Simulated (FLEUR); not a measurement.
**ScF3 under changes of volume**

One of the cells (16.150 Å³/atom); the others are scaled copies at fixed shape and fractional positions:

```
Sc F
1.0
     4.01245    0.00000    0.00000
     0.00000    4.01245    0.00000
     0.00000    0.00000    4.01245
Sc F
1 3
Direct
  0.00000 0.00000 0.00000
  0.00000 0.00000 0.50000
  0.00000 0.50000 0.00000
  0.50000 0.00000 0.00000
```

- Program: FLEUR MaX-R8.1 (later development tree)
- Functional: LDA (Moruzzi-Janak-Williams)
- Potentials or basis: all-electron
- Basis: FLAPW
- Kmax: 4.73 1/bohr
- k mesh: 7 × 7 × 7
- Occupations: fermi-dirac, width 0.05 eV
- Spin: no spin polarisation

```csv
volume (Å³/atom),energy over the lowest point (meV/atom),gap on the mesh (eV)
15.181,?,?
15.504,0.00,6.44
16.150,3.29,6.24
16.796,21.32,6.04
17.119,35.41,5.94
```

Task: What does the run at 15.181 Å³/atom give?

Result: Energy over the lowest point 5.08 meV/atom; gap on the mesh 6.55 eV.

Worked out: A Birch-Murnaghan fit of order 2 (a polynomial in V^(-2/3)) to the other rows has its minimum at 15.70 Å³/atom with B0 = V·E''(V) = 104 GPa. It gives 5.13 meV/atom at 15.181 Å³/atom, against the run's 5.08. A straight line through the other rows of the gap, of slope -5.04 eV per unit of ln V, extrapolates to 6.55 eV, against the run's 6.55.

Energies are extrapolated to zero smearing.

Caveats: the plane-wave cutoff is short for the semicore states, which can make moduli rough; an odd mesh through Γ misses points on the zone boundary, where band edges often lie.

Time and hardware: 5 timed runs behind this (inputs of 4 atoms) took 72 to 93 s of wall time each (median 77 s), on one thread of Arm Neoverse V1. Launch command: `inpgen -f crystal.txt -profile fastHighL; fleur_MPI`. The hosts were shared, so the times are rough.
